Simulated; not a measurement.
# Li3Sb: stress in a strained cell, part 2 of 2

Li3Sb is deformed so: equal xx and yy strain of -2 %. What stress and forces result, by LAPW, PAW and all-electron datasets made for the crystal?

DFT LDA; a database cell (COD). «Crystal datasets» are all-electron PAW datasets made for this crystal. Earlier steps stand in the parts before.

### 5 Datasets made for this crystal

The input, input.yaml:

```yaml
crystal:
  lattice:
    - [0.0, 3.21391, 3.2795]
    - [3.21391, 0.0, 3.2795]
    - [3.21391, 3.21391, 0.0]
  atoms:
    - { symbol: Li, position: [0.5, 0.5, 0.5] }
    - { symbol: Li, position: [0.25, 0.25, 0.25] }
    - { symbol: Li, position: [0.75, 0.75, 0.75] }
    - { symbol: Sb, position: [0.0, 0.0, 0.0] }
kpoints:
  mp_grid: { grid: [11, 11, 11] }
scf:
  occupations: { method: fermi_dirac, width: 0.08 }
hamiltonian:
  xc: lda
  pseudopotentials: { kind: all_electron, datasets: crystal }
output:
  forces: true
  stress: true
  eigenvalues: true
  efg: { contact_densities: true }
```

Started as:

```sh
dft run input.yaml --threads 1 --pin off --max-ram 4096MiB --backend cpu --events-out ev --progress --plain --runs-dir out
```

Output:

```text
hamiltonian.pseudopotentials.datasets: crystal makes datasets for this crystal and solves the spheres of its atoms anew in each pass: cutoff 140.0 eV, the density's 980.0 eV; for an error of 0.50 meV an atom under PBE, 2.0 meV for the cell; an energy difference from a run of another recipe may be off by several times the error for the cell, under r2SCAN by more, where some 0.1 meV an atom stays at smaller errors; Li in spheres of 1.376 Å, 1 of its electrons in bands, 2 on its site; Sb in spheres of 1.376 Å, 5 of its electrons in bands, 10 on its site; only band paths and densities of states list, in semicore columns, the levels of the semicore shells that are solved separately: 1s of Li, 4d of Sb
Sb: output.efg is read without spin–orbit coupling, which moves field gradients at and beside such atoms by some per cent and up to a factor of two; PAW files take it under magnetization.noncollinear and magnetization.spin_orbit
Engine: dft
Pseudopotentials: kind: all_electron
Pseudopotential: Li, paw, valence charge 3, recommended cutoff 140 eV (normal), Koelling and Harmon's equation, gaussian nucleus
Pseudopotential: Sb, paw, valence charge 15, recommended cutoff 140 eV (normal), Koelling and Harmon's equation, gaussian nucleus
Functional definition: SPW92
  exchange = slater_x
  correlation = pw_c
Crystal: 4 atoms, lattice volume = 67.749 Å³
Basis set: ecut = 140 eV, 259 PW (Γ)
Bands: 8, of which v1, the nominal top of the filled ones, is band 4 counted from 1 (3 counted from 0)
Symmetry: 16 space group operations
Space group: I4/mmm (ITA 139), of the structure as read, at distance tolerance 4.1e-5 Å
k-points: 126 of 1331
Non-local potential: Li, projectors of the file, l = 0: 1, l = 1: 1
Non-local potential: Sb, projectors of the file, l = 0: 1, l = 1: 1
PAW form: soft (Blöchl's): semilocal exchange-correlation on the pseudo side does not see the compensation charge
PAW one-centre angular grid: Li, 110 points (default); XC on its mesh's 2121 points in the sphere
PAW one-centre angular grid: Sb, 110 points (default); XC on its mesh's 1863 points in the sphere
Initial density: superposition of atomic densities (neutral atoms: chi_scale 0, normalization atom)
Initial wavefunctions: pseudopotential atomic-orbital guess
Functional: x = slater, c = lda
iter 1 solved again at ethr=3.46e-3 eV; its pass at ethr=1.00e-1 eV (dr2=2.76e-1 eV) is discarded
SCF iter   1: F=—  HF=-176827.490603 eV  |F-HF|=—  |Δ(HF+E_count)|=         —  Δρ=1.72e-2  dr2=2.99e-1  ethr=3.46e-3  ⟨swp⟩=4.5  Hψ=7674  notcnv=0
preconditioner: auto → none  [insulator: Δε(μ)=0.974 eV  Ē_g=7.721 eV  σ=0.080 eV  W_gap=0.99  n_scr=8 (ndim 8)  ℏωp=12.8 eV  f_vac=0.000  D(μ)=0.00/eV (n_scr^D=0)  ε∞_Penn≈3.7]
SCF iter   2: F=—  HF=-176827.425989 eV  |F-HF|=—  |Δ(HF+E_count)|=   6.46e-2  Δρ=6.68e-3  dr2=3.32e-2  ethr=3.46e-3  ⟨swp⟩=2.9  Hψ=2203  notcnv=0  defer=8
iter 3 solved again at ethr=4.03e-5 eV; its pass at ethr=4.15e-4 eV (dr2=3.22e-3 eV) is discarded
SCF iter   3: F=—  HF=-176827.425588 eV  |F-HF|=—  |Δ(HF+E_count)|=   4.02e-4  Δρ=1.40e-3  dr2=3.36e-3  ethr=4.03e-5  ⟨swp⟩=2.0  Hψ=4377  notcnv=0  defer=4
SCF iter   4: F=—  HF=-176827.424148 eV  |F-HF|=—  |Δ(HF+E_count)|=   1.44e-3  Δρ=3.79e-4  dr2=1.91e-4  ethr=4.03e-5  ⟨swp⟩=3.0  Hψ=1988  notcnv=0  defer=4
SCF iter   5: F=—  HF=-176827.424033 eV  |F-HF|=—  |Δ(HF+E_count)|=   1.15e-4  Δρ=1.14e-4  dr2=1.03e-5  ethr=2.39e-6  ⟨swp⟩=3.0  Hψ=2738  notcnv=0  defer=5
SCF iter   6: F=—  HF=-176827.424019 eV  |F-HF|=—  |Δ(HF+E_count)|=   1.41e-5  Δρ=8.56e-6  dr2=3.36e-8  ethr=1.29e-7  ⟨swp⟩=2.8  Hψ=1710  notcnv=0  defer=3
SCF iter   7: F=-176827.424019 eV  HF=-176827.424019 eV  |F-HF|=5.38e-9  |Δ(HF+E_count)|=   1.95e-7  Δρ=2.05e-6  dr2=5.47e-9  ethr=4.20e-10  ⟨swp⟩=3.7  Hψ=2199  notcnv=0
SCF 1 converged in 7 iterations: F = -176827.424018 eV  dr2 = 5.47e-9
  Residual-converged pass: ⟨swp⟩=2.9  Hψ=1672  notcnv=0  max |occ|·‖R‖ = 6.6e-6 eV (tolerance 6.7e-6 eV)  dr2=5.72e-9  dr2_onsite=1.10e-8  max |Δocc| = 6.9e-9
SCF converged after 7 iterations
Free energy (F): -176827.424018 eV
Harris-Foulkes:  -176827.424018 eV  (|F-HF|=5.38e-9)
Internal energy: -176827.423825 eV  (E = F + TS)
E sigma→0 (E₀):  -176827.423921 eV
Entropy (-TS):   -0.000193 eV (-0.048 meV/atom)
Past the cutoff: the bands carry plane waves up to 1.75 times it, of which those up to 1.5 times it add -0.000080 eV an atom, each by itself; the spheres take 0.000023 eV an atom off the energy for waves past 1.75 times it
By the cutoff:   a pressure is off by up to 0.006 GPa (1.2 times the spheres' own share and the shells' term, over an atom's volume, and 0.004 GPa: a bound that held against runs at twice the plane waves)
Past the cutoffs: a stress includes 0.0026 GPa for waves and charges beyond them, in addition to the slope of what the spheres take
In the spheres:  the bands' charges fall short by 5.9e-7 e at most (sound up to 1e-3), those of shells solved beside the bands by 6.7e-7 e (sound up to 5e-4)
Fermi energy:    7.161479 eV
--- Per-component energies (eV) ---
  The terms above E_closure are by the made datasets' own strengths, without shells solved beside the bands.
--- Forces (eV/Å), atoms counted from 1 ---
  atom   1  Li     0.00000000    -0.00000000    -0.00000000
  atom   2  Li     0.00000000    -0.00000000     0.00000000
  atom   3  Li     0.00000000    -0.00000000     0.00000000
  atom   4  Sb     0.00000000     0.00000000    -0.00000000
  max |Σ_I F_I| component: 1.73e-18 eV/Å
--- Stress (GPa, compression-positive) ---
       -1.270486       0.000000       0.000000
        0.000000      -1.270486       0.000000
        0.000000       0.000000      -1.702673
  P = ⅓ Tr σ = -1.4145 GPa (-14.145 kbar)
  It holds what live shells' own plane waves past their cutoff add
--- PAW observables at the nuclei: V_zz in 10²¹ V/m², potentials from the cell's mean, atoms counted from 1 ---
  atom   1  Li V_zz =    +0.019061   η = 0.0000   by run symmetry: allowed
            electrostatic potential = -165.104252 V   contact ρ = 91.303736 e/Å³
  atom   2  Li V_zz =    -0.002335   η = 0.0000   by run symmetry: allowed
            electrostatic potential = -166.087293 V   contact ρ = 91.399589 e/Å³
  atom   3  Li V_zz =    -0.002335   η = 0.0000   by run symmetry: allowed
            electrostatic potential = -166.087293 V   contact ρ = 91.399589 e/Å³
  atom   4  Sb V_zz =    +0.805980   η = 0.0000   by run symmetry: allowed
            electrostatic potential = -8401.124287 V   contact ρ = 1344556.359502 e/Å³
--- Band table (eV; the first three rows and the last of 126) ---
  k-point 0: bands = ["-2.7429", "6.7164", "6.7164", "6.7334", "9.1864", "9.6866"]
  k-point 1: bands = ["-2.6994", "6.1014", "6.6360", "6.6385", "9.3339", "9.8509"]
  k-point 2: bands = ["-2.5759", "5.0356", "6.4326", "6.4668", "9.2971", "9.9127"]
  k-point 125: bands = ["-1.8179", "3.3170", "4.3631", "4.5947", "7.7402", "10.1045"]
```

It took 10 s on 1 thread of Arm Neoverse V2, shared host; peak memory 0.55 GiB.

Result: pressure -1.41 GPa; gap on the k mesh 0.75 eV (an odd mesh misses the zone boundary); Vzz Li1 0.02 (η = 0.00), Li2 0 (by symmetry or below 0.004), Sb4 0.81 (η = 0.00) (10²¹ V/m²).

### 6 Side by side

Stress (GPa, compression positive):

```
          method     xx     yy     zz    yz    xz    xy
            LAPW  -1.27  -1.27  -1.70  0.00  0.00  0.00
             PAW  -1.29  -1.29  -1.72  0.00  0.00  0.00
crystal datasets  -1.27  -1.27  -1.70  0.00  0.00  0.00
```

```
          method  pressure (GPa)  gap on the k mesh (eV)  Vzz Li1 (10²¹ V/m²)  Vzz Sb4 (10²¹ V/m²)  SCF cycles, by the record's count
            LAPW           -1.41                    0.75                    –                    –                                  6
             PAW           -1.44                    0.75                 0.02                 0.80                                  6
crystal datasets           -1.41                    0.75                 0.02                 0.81                                  7
```

### 7 Outcome

This closing draws on all 2 parts.

| quantity | value |
| --- | --- |
| pressure | LAPW -1.41, PAW -1.44, crystal datasets -1.41 GPa |
| largest shear or deviatoric stress (LAPW) | 0.29 GPa |

The largest part of the stress beyond the pressure is 0.29 GPa in size, in the zz component; the atoms are carried along and not relaxed. No run of the undeformed cell stands beside it, so pressure and stress hold what the given cell had before the change, as far as its symmetry allows. PAW: stress within 0.03 GPa of LAPW. Crystal datasets: stress within 0.01 GPa of LAPW. Spin-orbit coupling is left out, though the cell holds Sb; in elements this heavy it can shift bands and gaps by tenths of an eV.
